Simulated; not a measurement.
# WS2 (Tungstenite): properties at the relaxed cell

An exercise on one series of results from a longer session: the logs are not shown, and one member is left open.

Computed with an electronic-structure code (DFT PBEsol, scalar-relativistic, plane waves, PAW, unless a step's input says otherwise).

1 further run of the same task is left out (set aside as unsound or not needed).

## The system as given

It takes space group R3m (No. 160, trigonal). Conventional cell: a = 3.148 Å, b = 3.148 Å, c = 19.111 Å, α = 90.00°, β = 90.00°, γ = 120.00°. W (site symmetry 3m) is surrounded by 6 S at 2.40 Å. S (site symmetry 3m) is surrounded by 3 W at 2.40 Å.

Structure file:

```xyz
3
Lattice="1.5738 0.9086 6.3705 -1.5738 0.9086 6.3705 0.0000 -1.8173 6.3705" Properties=species:S:1:pos:R:3 pbc="T T T"
W     0.0000    0.0000    0.0128
S     0.0000    0.0000    4.8168
S     0.0000    0.0000    7.9502
```

It is the result of an earlier relaxation at this level (volume 18.22 Å³/atom; gap on the mesh: 1.15 eV).

The first run:

input.yaml

```yaml
crystal:
  lattice:
    - [1.5579054218, 0.8994571147, 6.3061136822]
    - [-1.5579054218, 0.8994571147, 6.3061136822]
    - [0.0, -1.7989142293, 6.3061136822]
  atoms:
    - { symbol: W, position: [0.0006715131, 0.0006715131, 0.0006715131] }
    - { symbol: S, position: [0.2520369936, 0.2520369936, 0.2520369936] }
    - { symbol: S, position: [0.4159914932, 0.4159914932, 0.4159914932] }
basis:
  ecutwfc: 420
kpoints:
  mp_grid: { grid: [12, 12, 12] }
hamiltonian:
  xc: pbesol
scf:
  occupations: { method: gaussian, width: 0.02 }
output:
  forces: true
  stress: true
  eigenvalues: true
relax:
  adjacent_minimum: "off"
  f_tol: 0.01
  max_steps: 30
  cell: { stress_tol: 0.1, fix: [volume] }
```

Started as:

```
$ dft run input.yaml --threads 1 --pin off --max-ram 2560MiB --backend cpu --events-out ev --progress --plain --runs-dir out
```

Among the steps run: Point at V/V0 = 0.97; Volume × 1.03; Volume × 0.94; Point at V/V0 = 1.06; Volume × 0.91; The cell scaled to 1.10 of its volume; Point at V/V0 = 0.88.

One table of the session follows, with a row left open; its other results are not shown here.

```
volume (Å³/atom)  energy above the lowest point (meV/atom)  pressure (GPa)  gap on the mesh (eV)
          16.033                                      30.9            6.31                  0.60
          16.580                                         ?               ?                     ?
          17.127                                       5.1            1.76                  0.87
          17.673                                       1.0            0.60                  1.01
          18.220                                       0.0           -0.01                  1.15
          18.766                                       0.5           -0.32                  1.28
          19.313                                       1.7           -0.40                  1.41
          20.042                                       3.3           -0.36                  1.56
```

**Question.** Estimate the row for volume (Å³/atom) = 16.580.

Worked estimate for «energy above the lowest point (meV/atom)». A straight line through the neighbours (16.033, 30.9) and (17.127, 5.1) gives 30.9 + (5.1 − 30.9) × (16.580 − 16.033) / (17.127 − 16.033) = 18.0; a parabola fitted to 3 rows on both sides gives 15.1.

**Answer.** energy above the lowest point (meV/atom): 14.2; pressure (GPa): 3.65; gap on the mesh (eV): 0.74. In «energy above the lowest point (meV/atom)» the line misses by +3.8 and the parabola by +0.9.

Caveats from the session: Absorption along x passes 10⁴ cm⁻¹ at 2.0 eV, beside a least direct gap of 1.93 eV on the SCF mesh; the indirect gap of 1.15 eV gives no absorption without phonons. Spin-orbit coupling is left out, which matters for the bands of W.

Run times: 9 of the runs behind this (inputs of 3 atoms) took 49 s to 3.9 min of wall time each (median 79 s), on one thread of Intel Xeon Platinum 8488C (Sapphire Rapids). Among them: PBEsol fixed-volume relaxation (7 runs), 49 to 81 s each; PBEsol cell relaxation, 97 s. Each time covers all that its run computed. The hosts were shared with other jobs. The program was a development build.
